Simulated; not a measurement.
# FeNH (singlet): trial inputs and their diagnosis at distance Fe1–N2 = 1.720 Å

1 input is run for FeNH (singlet) as typed; the log has to tell whether the result can be used and what must change.

Method: the settings change from run to run; program: unnamed code, Gaussian basis.

45 further runs of the same task are left out: 12 for a known fault of the program, 1 for a mislabelled method, 26 that didn't finish, 6 set aside as unsound or not needed.

## (1) The geometry

The geometry derives from a PBE0/def2-TZVP stationary point (not a proven minimum). One bond is set to the value named and the two fragments are kept rigid.

3 atoms, charge 0, spin multiplicity 1.

Atoms are counted from 1 here; the program's logs count them from 0.

Bond lengths: Fe1–N2 1.720 Å, N2–H3 1.019 Å. Angles: Fe1–N2–H3 180.0°.

## (2) Try 1

in.yaml

```yaml
crystal:
  periodic: [false, false, false]
  atoms:
    - {symbol: Fe, position_ang: [0.000000, 0.000000, -1.486399]}
    - {symbol: N, position_ang: [0.000000, 0.000000, 0.233601]}
    - {symbol: H, position_ang: [0.000000, 0.000000, 1.252799]}
basis:
  gaussian: {orbitals: def2-SVP}
correlation: {active_space: {window: {electrons: 2, orbitals: 2}, states: [{multiplicity: 1, irrep: 12, weights: [1]}]}}
accuracy: high
```

On the command line:

```
$ dft run in.yaml --threads 1 --pin off --events-out ev --progress --plain --max-ram 2393MiB
```

The log of the run:

```text
Functional definition: HF
  name "HF"
  cite "Fock, Z. Phys. 61, 126 (1930) doi:10.1007/BF01340294"
  parent pbe
  exchange = exact_x
  correlation = 0
978 factors; integrals over basis functions are off by at most 4.0e-9 eV
mean field evaluation 1: about -35823.1085 eV, gradient 7.2e1 eV
mean field evaluation 2: about -35823.2347 eV, gradient 7.3e1 eV
mean field evaluation 4: about -35833.2452 eV, gradient 1.0e1 eV
mean field evaluation 8: about -35834.7196 eV, gradient 7.8e-1 eV
mean field evaluation 16: about -35834.7205 eV, gradient 5.4e-5 eV
mean field evaluation 32: about -35835.2092 eV, gradient 1.8e-8 eV
mean field evaluation 64: about -35833.7128 eV, gradient 1.7e-8 eV
mean field evaluation 96: about -35828.9280 eV, gradient 5.7e0 eV
mean field evaluation 128: about -35833.7128 eV, gradient 3.3e-7 eV
mean field evaluation 160: about -35834.9387 eV, gradient 1.3e-7 eV
mean field evaluation 192: about -35835.2049 eV, gradient 3.4e-1 eV
mean field evaluation 224: about -35835.1910 eV, gradient 9.9e-1 eV
mean field evaluation 256: about -35831.4019 eV, gradient 3.1e1 eV
mean field evaluation 288: about -35830.2378 eV, gradient 6.1e0 eV
mean field evaluation 320: about -35834.9387 eV, gradient 1.4e-8 eV
mean field evaluation 352: about -35834.7205 eV, gradient 1.2e-4 eV
mean field -35835.20919504 eV, -1316.9196479404 hartree, gradient 4.5e-8 eV, S^2 0.000000; 17 other end points of the search recorded, 0 dependent functions left out
mean field evaluation 384: about -35834.9387 eV, gradient 2.1e-4 eV
reference -35834.93868134 eV, -1316.9097067456 hartree; 17, 17 occupied and 33, 33 virtual orbitals, 978 factors
Error: the irrep 12 is not accepted for these orbitals, which take A1, B1, B2, A2, or 1 to 4
```

Run time: 4.1 s. Hardware: 1 thread of Intel Xeon 6975P-C, shared host.

**Diagnosis.** The run stopped with an error. The symmetry label isn't in the molecule's group. To mend it, name an irrep that the log lists.

## (3) Summary

```tsv
try	level	ended	cause	time
1	CASSCF(2,2)/def2-SVP	stopped by an error	the symmetry label isn't in the molecule's group	4.1 s
```

1 stopped by an error.
